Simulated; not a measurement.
# CO2: under pressure, part 3 of 4

Aim: for CO2, put it under pressure.

DFT PBEsol, scalar-relativistic, plane waves, PAW.

### Step 4. The cell under 15 GPa

What is minimised here is the enthalpy; the energy can go up as the cell is squeezed.

input.yaml reads:

```yaml
crystal:
  lattice:
    - [-1.9302290606, 1.9302290606, 2.9583614015]
    - [1.9302290606, -1.9302290606, 2.9583614015]
    - [1.9302290606, 1.9302290606, -2.9583614015]
  atoms:
    - { symbol: C, position: [0.0, 0.0, 0.0] }
    - { symbol: C, position: [0.75, 0.25, 0.5] }
    - { symbol: O, position: [0.375, 0.2979701778, 0.4229701778] }
    - { symbol: O, position: [0.7020298222, 0.125, 0.0770298222] }
    - { symbol: O, position: [0.875, 0.9520298222, 0.5770298222] }
    - { symbol: O, position: [0.0479701778, 0.625, 0.9229701778] }
basis:
  ecutwfc: 420
kpoints:
  mp_grid: { grid: [8, 8, 8] }
hamiltonian:
  xc: pbesol
scf:
  occupations: { method: fixed }
output:
  forces: true
  stress: true
  eigenvalues: true
relax:
  adjacent_minimum: "off"
  f_tol: 0.001
  max_steps: 60
  cell: { stress_tol: 0.02, p_target: 15.0 }
```

The run is started by

```
dft run input.yaml --threads 4 --pin off --max-ram 10240MiB --backend cpu --events-out ev --progress --plain --runs-dir out
```

What it wrote:

```text
Warning: RAYON_NUM_THREADS=4 ignored (pool sized by the plan → 4); use --threads N
Engine: dft, x86_64-unknown-linux-gnu
Pseudopotentials: kind: paw
Pseudopotential: C, paw, valence charge 4, recommended cutoff 420 eV (normal), C.paw
Pseudopotential: O, paw, valence charge 6, recommended cutoff 420 eV (normal), O.paw
Functional definition: PBEsol
  exchange = pbesol_x
  correlation = pbesol_c
Crystal: 6 atoms, lattice volume = 44.089 Å³
Basis set: ecut = 420 eV, 885 PW (Γ), exchange–correlation on 54×54×54 points (8 copies of the dense FFT grid, shifted against one another)
Bands: 22, of which v1, the nominal top of the filled ones, is band 16 counted from 1 (15 counted from 0)
Symmetry: 8 space group operations
Space group: I-42d (ITA 122), of the structure as read, at distance tolerance 3.5e-5 Å
k-points: 59 of 512 (time reversal used)
Non-local potential: C, projectors of the file, l = 0: 2, l = 1: 2, l = 2: 1
Non-local potential: O, projectors of the file, l = 0: 2, l = 1: 2, l = 2: 1
PAW form: soft (Blöchl's): semilocal exchange-correlation on the pseudo side does not see the compensation charge
PAW frozen core: C, regenerated for the run's functional, and the local potential with it (the file was generated under x = pbe(κ = 0.804, μ = 0.2195149727645171), c = pbe(β = 0.06672455060314922))
PAW frozen core: O, regenerated for the run's functional, and the local potential with it (the file was generated under x = pbe(κ = 0.804, μ = 0.2195149727645171), c = pbe(β = 0.06672455060314922))
PAW one-centre angular grid: C, 110 points (default); XC on 64 Gauss nodes
PAW one-centre angular grid: O, 110 points (default); XC on 64 Gauss nodes
Initial density: superposition of atomic densities (neutral atoms: chi_scale 0, normalization atom), corrected by the library's trained network
Initial wavefunctions: pseudopotential atomic-orbital guess
Functional: x = pbesol(κ = 0.804, μ = 0.12345679012345678), c = pbesol(β = 0.046)
SCF iter   1: F=—  HF=-2732.673271 eV  |F-HF|=—  |Δ(HF+E_count)|=         —  Δρ=1.06e-2  dr2=3.09e-2  ethr=1.77e-3  ⟨swp⟩=4.9  Hψ=4963  notcnv=0  defer=224
preconditioner: auto → none  [insulator: Δε(μ)=7.617 eV  Ē_g=19.405 eV  n_scr=14 (ndim 8)  ℏωp=31.6 eV  f_vac=0.017  ε∞_Penn≈3.7]
SCF iter   2: F=—  HF=-2732.664446 eV  |F-HF|=—  |Δ(HF+E_count)|=   8.82e-3  Δρ=2.81e-3  dr2=1.97e-3  ethr=9.66e-5  ⟨swp⟩=2.8  Hψ=2756  notcnv=0  defer=233
SCF iter   3: F=—  HF=-2732.664400 eV  |F-HF|=—  |Δ(HF+E_count)|=   4.56e-5  Δρ=1.20e-3  dr2=2.82e-4  ethr=6.16e-6  ⟨swp⟩=2.0  Hψ=2138  notcnv=0  defer=233
SCF iter   4: F=—  HF=-2732.664462 eV  |F-HF|=—  |Δ(HF+E_count)|=   6.14e-5  Δρ=4.09e-4  dr2=1.51e-5  ethr=8.80e-7  ⟨swp⟩=2.0  Hψ=1894  notcnv=0  defer=184
SCF iter   5: F=—  HF=-2732.664500 eV  |F-HF|=—  |Δ(HF+E_count)|=   3.84e-5  Δρ=3.91e-5  dr2=1.87e-7  ethr=4.73e-8  ⟨swp⟩=2.3  Hψ=2149  notcnv=0  defer=108
SCF iter   6: F=-2732.664501 eV  HF=-2732.664501 eV  |F-HF|=6.17e-9  |Δ(HF+E_count)|=   3.64e-7  Δρ=5.27e-6  dr2=3.61e-9  ethr=3.13e-10  ⟨swp⟩=10.1  Hψ=6281  notcnv=0
SCF 1 converged in 6 iterations: F = -2732.664501 eV  dr2 = 3.61e-9
relax step   1: F+E_penalty+E_count = -2732.66450055 eV  Δ(F+E_penalty+E_count) = +0.000e0 eV  max|allowed force component| = 1.604e-5 eV/Å  Δτ_max = 0.0000 Å  P = +4.999 GPa  Ω = 44.089 Å³  (6 SCF iters, dr2 threshold 1.00e-7 eV, accepted)
Crystal: 6 atoms, lattice volume = 42.123 Å³
Basis set: ecut = 420 eV, 813 PW (Γ), exchange–correlation on 54×54×54 points (8 copies of the dense FFT grid, shifted against one another)
Initial density: handed on by an earlier stage of this run
Initial wavefunctions: those handed on with the density
iter 1 solved again at ethr=5.46e-5 eV; its pass at ethr=3.10e-3 eV (dr2=1.75e-2 eV) is discarded
SCF iter   1: F=—  HF=-2732.572118 eV  |F-HF|=—  |Δ(HF+E_count)|=         —  Δρ=1.15e-2  dr2=1.76e-2  ethr=5.46e-5  ⟨swp⟩=1.8  Hψ=6990  notcnv=0  defer=230
preconditioner: auto → none  [insulator: Δε(μ)=7.671 eV  Ē_g=19.723 eV  n_scr=14 (ndim 8)  ℏωp=32.4 eV  f_vac=0.000  ε∞_Penn≈3.7]
SCF iter   2: F=—  HF=-2732.568746 eV  |F-HF|=—  |Δ(HF+E_count)|=   3.37e-3  Δρ=5.47e-3  dr2=3.10e-3  ethr=5.46e-5  ⟨swp⟩=2.0  Hψ=1339  notcnv=0  defer=233
SCF iter   3: F=—  HF=-2732.568508 eV  |F-HF|=—  |Δ(HF+E_count)|=   2.37e-4  Δρ=8.74e-4  dr2=1.83e-4  ethr=9.67e-6  ⟨swp⟩=2.3  Hψ=2037  notcnv=0  defer=233
SCF iter   4: F=—  HF=-2732.568492 eV  |F-HF|=—  |Δ(HF+E_count)|=   1.58e-5  Δρ=3.43e-4  dr2=2.19e-5  ethr=5.72e-7  ⟨swp⟩=2.0  Hψ=2147  notcnv=0  defer=214
SCF iter   5: F=—  HF=-2732.568488 eV  |F-HF|=—  |Δ(HF+E_count)|=   4.38e-6  Δρ=8.45e-5  dr2=1.09e-6  ethr=6.84e-8  ⟨swp⟩=2.8  Hψ=2357  notcnv=0  defer=192
SCF iter   6: F=-2732.568488 eV  HF=-2732.568488 eV  |F-HF|=9.37e-10  |Δ(HF+E_count)|=   2.76e-8  Δρ=9.04e-6  dr2=1.63e-8  ethr=1.87e-9  ⟨swp⟩=10.6  Hψ=7847  notcnv=0
SCF 2 converged in 6 iterations: F = -2732.568488 eV  dr2 = 1.63e-8
relax step   2: F+E_penalty+E_count = -2732.56848787 eV  Δ(F+E_penalty+E_count) = +9.601e-2 eV  max|allowed force component| = 1.962e-2 eV/Å  Δτ_max = 0.0290 Å  P = +13.779 GPa  Ω = 42.123 Å³  energy of the carried Pulay correction = +1.615e-2 eV  (6 SCF iters, dr2 threshold 6.00e-7 eV, accepted)
Crystal: 6 atoms, lattice volume = 41.799 Å³
iter 1 solved again at ethr=1.97e-6 eV; its pass at ethr=3.10e-3 eV (dr2=6.30e-4 eV) is discarded
SCF iter   1: F=—  HF=-2732.542481 eV  |F-HF|=—  |Δ(HF+E_count)|=         —  Δρ=2.23e-3  dr2=5.91e-4  ethr=1.97e-6  ⟨swp⟩=2.2  Hψ=5948  notcnv=0  defer=227
preconditioner: auto → none  [insulator: Δε(μ)=7.650 eV  Ē_g=19.763 eV  n_scr=14 (ndim 8)  ℏωp=32.5 eV  f_vac=0.000  ε∞_Penn≈3.7]
SCF iter   2: F=—  HF=-2732.542391 eV  |F-HF|=—  |Δ(HF+E_count)|=   9.01e-5  Δρ=1.05e-3  dr2=1.09e-4  ethr=1.85e-6  ⟨swp⟩=1.0  Hψ=1196  notcnv=0  defer=214
SCF iter   3: F=—  HF=-2732.542382 eV  |F-HF|=—  |Δ(HF+E_count)|=   9.25e-6  Δρ=8.71e-5  dr2=6.27e-7  ethr=3.42e-7  ⟨swp⟩=2.1  Hψ=2139  notcnv=0  defer=217
SCF iter   4: F=-2732.542382 eV  HF=-2732.542382 eV  |F-HF|=4.32e-8  |Δ(HF+E_count)|=   1.76e-7  Δρ=1.59e-5  dr2=6.57e-8  ethr=1.87e-9  ⟨swp⟩=9.6  Hψ=7650  notcnv=0
SCF 3 converged in 4 iterations: F = -2732.542382 eV  dr2 = 6.57e-8
relax step   3: F+E_penalty+E_count = -2732.54238196 eV  Δ(F+E_penalty+E_count) = +2.611e-2 eV  max|allowed force component| = 7.806e-3 eV/Å  Δτ_max = 0.0057 Å  P = +15.200 GPa  Ω = 41.799 Å³  energy of the carried Pulay correction = +1.885e-2 eV  (4 SCF iters, dr2 threshold 6.00e-7 eV, accepted)
[... from here on, the SCF cycles and remarks between the steps are left out ...]
relax step   4: F+E_penalty+E_count = -2732.54342128 eV  Δ(F+E_penalty+E_count) = -1.039e-3 eV  max|allowed force component| = 2.583e-3 eV/Å  Δτ_max = 0.0002 Å  P = +15.064 GPa  Ω = 41.811 Å³  energy of the carried Pulay correction = +1.873e-2 eV  (3 SCF iters, dr2 threshold 2.76e-7 eV, accepted)
relax step   5: F+E_penalty+E_count = -2732.54357293 eV  Δ(F+E_penalty+E_count) = -1.516e-4 eV  max|allowed force component| = 1.037e-3 eV/Å  Δτ_max = 0.0002 Å  P = +15.009 GPa  Ω = 41.813 Å³  energy of the carried Pulay correction = +1.869e-2 eV  (4 SCF iters, dr2 threshold 4.54e-8 eV, accepted)
relax step   6: F+E_penalty+E_count = -2732.54358448 eV  Δ(F+E_penalty+E_count) = -1.155e-5 eV  max|allowed force component| = 9.359e-6 eV/Å  Δτ_max = 0.0000 Å  P = +15.000 GPa  Ω = 41.813 Å³  energy of the carried Pulay correction = +1.869e-2 eV  (4 SCF iters, dr2 threshold 6.72e-11 eV, accepted)
relax step   7: F+E_penalty+E_count = -2732.52970356 eV  Δ(F+E_penalty+E_count) = +1.388e-2 eV  max|allowed force component| = 5.783e-4 eV/Å  Δτ_max = 0.0000 Å  P = +14.429 GPa  Ω = 41.813 Å³  stress off target by 6.39e-1 GPa  SCF on the basis re-selected at this cell (its energy is not comparable with the rows above)  (6 SCF iters)
relax step   8: F+E_penalty+E_count = -2732.51941061 eV  Δ(F+E_penalty+E_count) = +1.029e-2 eV  max|allowed force component| = 7.867e-4 eV/Å  Δτ_max = 0.0022 Å  P = +14.994 GPa  Ω = 41.690 Å³  energy of the carried Pulay correction = +9.981e-4 eV  (4 SCF iters, dr2 threshold 6.00e-7 eV, accepted)
relax step   9: F+E_penalty+E_count = -2732.51835372 eV  Δ(F+E_penalty+E_count) = +1.057e-3 eV  max|allowed force component| = 6.060e-4 eV/Å  Δτ_max = 0.0000 Å  P = +14.970 GPa  Ω = 41.690 Å³  stress off target by 4.60e-2 GPa  SCF on the basis re-selected at this cell (its energy is not comparable with the rows above)  (5 SCF iters)
relax step  10: F+E_penalty+E_count = -2732.51753148 eV  Δ(F+E_penalty+E_count) = +8.222e-4 eV  max|allowed force component| = 7.035e-5 eV/Å  Δτ_max = 0.0002 Å  P = +14.999 GPa  Ω = 41.680 Å³  energy of the carried Pulay correction = +7.281e-5 eV  (3 SCF iters, dr2 threshold 5.30e-9 eV, accepted)
iter 1 solved again at ethr=3.42e-8 eV; its pass at ethr=3.10e-3 eV (dr2=1.09e-5 eV) is discarded
SCF iter   1: F=—  HF=-2732.517419 eV  |F-HF|=—  |Δ(HF+E_count)|=         —  Δρ=6.88e-6  dr2=3.69e-9  ethr=3.42e-8  ⟨swp⟩=3.3  Hψ=8917  notcnv=0  defer=233
preconditioner: auto → none  [insulator: Δε(μ)=7.648 eV  Ē_g=19.780 eV  n_scr=14 (ndim 8)  ℏωp=32.5 eV  f_vac=0.000  ε∞_Penn≈3.7]
SCF iter   2: F=—  HF=-2732.517438 eV  |F-HF|=—  |Δ(HF+E_count)|=   1.97e-5  Δρ=2.97e-6  dr2=6.49e-10  ethr=1.15e-11  ⟨swp⟩=3.1  Hψ=2694  notcnv=0  defer=160
SCF iter   3: F=—  HF=-2732.517438 eV  |F-HF|=—  |Δ(HF+E_count)|=  7.35e-10  Δρ=9.94e-7  dr2=9.60e-11  ethr=2.03e-12  ⟨swp⟩=2.8  Hψ=2290  notcnv=0  defer=160
SCF iter   4: F=—  HF=-2732.517438 eV  |F-HF|=—  |Δ(HF+E_count)|=  5.23e-11  Δρ=2.97e-7  dr2=1.95e-11  ethr=1.00e-12  ⟨swp⟩=2.9  Hψ=2264  notcnv=0  defer=160
SCF iter   5: F=-2732.517438 eV  HF=-2732.517438 eV  |F-HF|=9.09e-13  |Δ(HF+E_count)|=  9.09e-13  Δρ=3.70e-8  dr2=1.96e-13  ethr=1.00e-12  ⟨swp⟩=11.9  Hψ=7135  notcnv=0
SCF 11 converged in 5 iterations: F = -2732.517438 eV  dr2 = 1.96e-13
relax step  11: F+E_penalty+E_count = -2732.51743839 eV  Δ(F+E_penalty+E_count) = +9.309e-5 eV  max|allowed force component| = 5.462e-5 eV/Å  Δτ_max = 0.0000 Å  P = +14.998 GPa  Ω = 41.680 Å³  stress off target by 4.96e-3 GPa  SCF on the basis re-selected at this cell (its energy is not comparable with the rows above)  (5 SCF iters)
basis re-selected at this cell: Δ(F+E_penalty+E_count) = +9.309e-5 eV, ΔP = -0.001 GPa vs the last step (what re-selecting the basis moved, of the pressure what is left beyond the Pulay correction that the steps carried, after the strain that the cell walked since its last selection, with what the two solves' SCF thresholds leave and, on support functions, any second-order correction that the steps lacked; it is no measure of the basis error at this ecutwfc). This SCF's stress stands 4.96e-3 GPa from its target on what of the cell is left free (relax.cell.stress_tol is 2.00e-2 GPa) and its largest allowed force component is 5.46e-5 eV/Å (relax.f_tol is 1.00e-3 eV/Å): within both
SCF converged after 5 iterations
Free energy (F): -2732.517438 eV
Harris-Foulkes:  -2732.517438 eV  (|F-HF|=9.09e-13)
Internal energy: -2732.517438 eV  (E = F + TS)
E sigma→0 (E₀):  -2732.517438 eV
Fermi energy:    6.642249 eV
--- Per-component energies (eV) ---
  E_band       = -72.136727
  E_kinetic    = 889.556628
  E_local      = -1596.401956  (includes V_loc(G=0)·N_el)
  E_nonlocal   = 247.046194
  E_hartree    = 518.910770
  E_xc         = -385.529769
  E_vxc        = -491.090538  (∫ρ·V_xc dr)
  E_paw        = -802.343500  (= ΣΔE_a)
  E_vpaw       = -159.078712  (= ΣTr[D̂ρ^β])
  E_aug_tail   = 0.010106  (compensation charges beyond the density's cutoff)
  E_ewald      = -1603.949263
  E_core_change = 0.183353  (= ΣΔE_core)
  E_smearing   = -0.000000  (= −TS)
  E_closure    = -0.000000  (closes the sum)
  Σ components = -2732.517438   (vs F -2732.517438, Δ=0.00e0)
--- Forces (eV/Å), atoms counted from 1 ---
  atom   1  C     -0.00000000    -0.00000000     0.00000000
  atom   2  C     -0.00000000    -0.00000000     0.00000000
  atom   3  O      0.00005462     0.00000000     0.00000000
  atom   4  O     -0.00000000    -0.00005462     0.00000000
  atom   5  O     -0.00005462     0.00000000     0.00000000
  atom   6  O      0.00000000     0.00005462     0.00000000
  max |Σ_I F_I| component: 1.39e-16 eV/Å
--- Stress (GPa, compression-positive) ---
       14.995043       0.000000       0.000000
        0.000000      14.995043      -0.000000
        0.000000      -0.000000      15.002765
  P = ⅓ Tr σ = 14.9976 GPa (149.976 kbar)
--- Band table (eV; the first three rows and the last of 59) ---
  k-point 0: bands = ["-18.1419", "-12.5088", "-12.5088", "-11.7959", "-7.9865", "-3.4434", "-3.4434", "-2.0682", "1.6819", "2.2982", "3.7293", "5.0186", "5.0186", "5.9165", "5.9165", "6.3515", "14.2905", "16.6962", "16.6962", "16.9548", "19.0688", "19.9603"]
  k-point 1: bands = ["-17.9815", "-12.8999", "-12.5676", "-11.8966", "-7.6320", "-3.6949", "-3.2200", "-1.8300", "1.4766", "2.6328", "3.9119", "5.0138", "5.1443", "5.5085", "5.8130", "6.1131", "14.6018", "16.6909", "16.7817", "17.2965", "19.1269", "19.9469"]
  k-point 2: bands = ["-17.5143", "-13.7762", "-12.6921", "-12.1811", "-6.8312", "-4.1879", "-2.6395", "-1.3808", "1.0711", "3.3062", "4.0303", "4.3141", "5.3878", "5.4588", "5.6541", "5.8901", "15.1687", "16.6603", "17.2531", "17.5184", "19.0833", "19.5631"]
  k-point 58: bands = ["-15.9163", "-15.9163", "-12.8447", "-12.8447", "-4.0394", "-4.0394", "-1.9652", "-1.9652", "2.7006", "2.7006", "3.5195", "3.5195", "3.6606", "3.6606", "6.5596", "6.5596", "15.6000", "15.6000", "17.8837", "17.8837", "18.5238", "18.5238"]
--- Relaxed structure (8 steps of the walk, 8 accepted, 3 SCFs on fresh bases) ---
  F+E_penalty+E_count = -2732.51743839 eV   max|allowed force component| = 5.462e-5 eV/Å   (the final SCF, on the basis selected at the relaxed cell)
  cell:  # Å, volume = 41.6802 Å³
    - [-1.880180551744356, 1.880180551744356, 2.947614930391193]
    - [1.880180551744356, -1.880180551744356, 2.947614930391193]
    - [1.880180551744356, 1.880180551744356, -2.947614930391193]
  atoms:
    - { symbol: C, position: [1.4978563178382397e-19, -5.171549745599189e-35, 1.4978563178382392e-19] }
    - { symbol: C, position: [0.75, 0.25000000000000006, 0.5] }
    - { symbol: O, position: [0.3750000000000001, 0.30771361083560356, 0.43271361083560356] }
    - { symbol: O, position: [0.6922863891643967, 0.12499999999999994, 0.06728638916439655] }
    - { symbol: O, position: [0.875, 0.9422863891643967, 0.5672863891643967] }
    - { symbol: O, position: [0.057713610835603474, 0.6250000000000001, 0.9327136108356036] }
```

Run time: 16 s. Hardware: 4 threads of Intel Xeon Platinum 8259CL at 2.50GHz (Skylake/Cascade Lake), shared host; peak memory 0.44 GiB.

The steps of the relaxation:

| step | E - E(step 1) (eV/cell) | largest force component (eV/Å) | pressure (GPa) | volume (Å³) |
| --- | --- | --- | --- | --- |
| 1 | 0.0000 | 0.0000 | 5.00 | 44.09 |
| 2 | 0.0960 | 0.0196 | 13.78 | 42.12 |
| 3 | 0.1221 | 0.0078 | 15.20 | 41.80 |
| 4 | 0.1211 | 0.0026 | 15.06 | 41.81 |
| 5 | 0.1209 | 0.0010 | 15.01 | 41.81 |
| 6 | 0.1209 | 0.0000 | 15.00 | 41.81 |
| 7 | 0.1348 | 0.0006 | 14.43 | 41.81 |
| 8 | 0.1451 | 0.0008 | 14.99 | 41.69 |
| 9 | 0.1461 | 0.0006 | 14.97 | 41.69 |
| 10 | 0.1470 | 0.0001 | 15.00 | 41.68 |
| 11 | 0.1471 | 0.0001 | 15.00 | 41.68 |

Step 1 is the start. Steps 7, 9, 11 each repeat the geometry before them on a plane-wave basis chosen anew, so the energy can jump there without any move.

Lengths and angles in the start's conventional setting:

«Before» is this run's own start.

|  | before | after | change |
| --- | --- | --- | --- |
| a (Å) | 3.860 | 3.760 | -2.6 % |
| b (Å) | 3.860 | 3.760 | -2.6 % |
| c (Å) | 5.917 | 5.895 | -0.4 % |
| volume (Å³/atom) | 7.35 | 6.95 | -5.5 % |
| shortest distance (Å) | 1.387 | 1.378 | -0.7 % |
| space group (0.01 Å) | I-42d | I-42d | same |

The run keeps the 8 symmetry operations of the start, so it could not have lowered the symmetry.

[end of part 3 of 4]
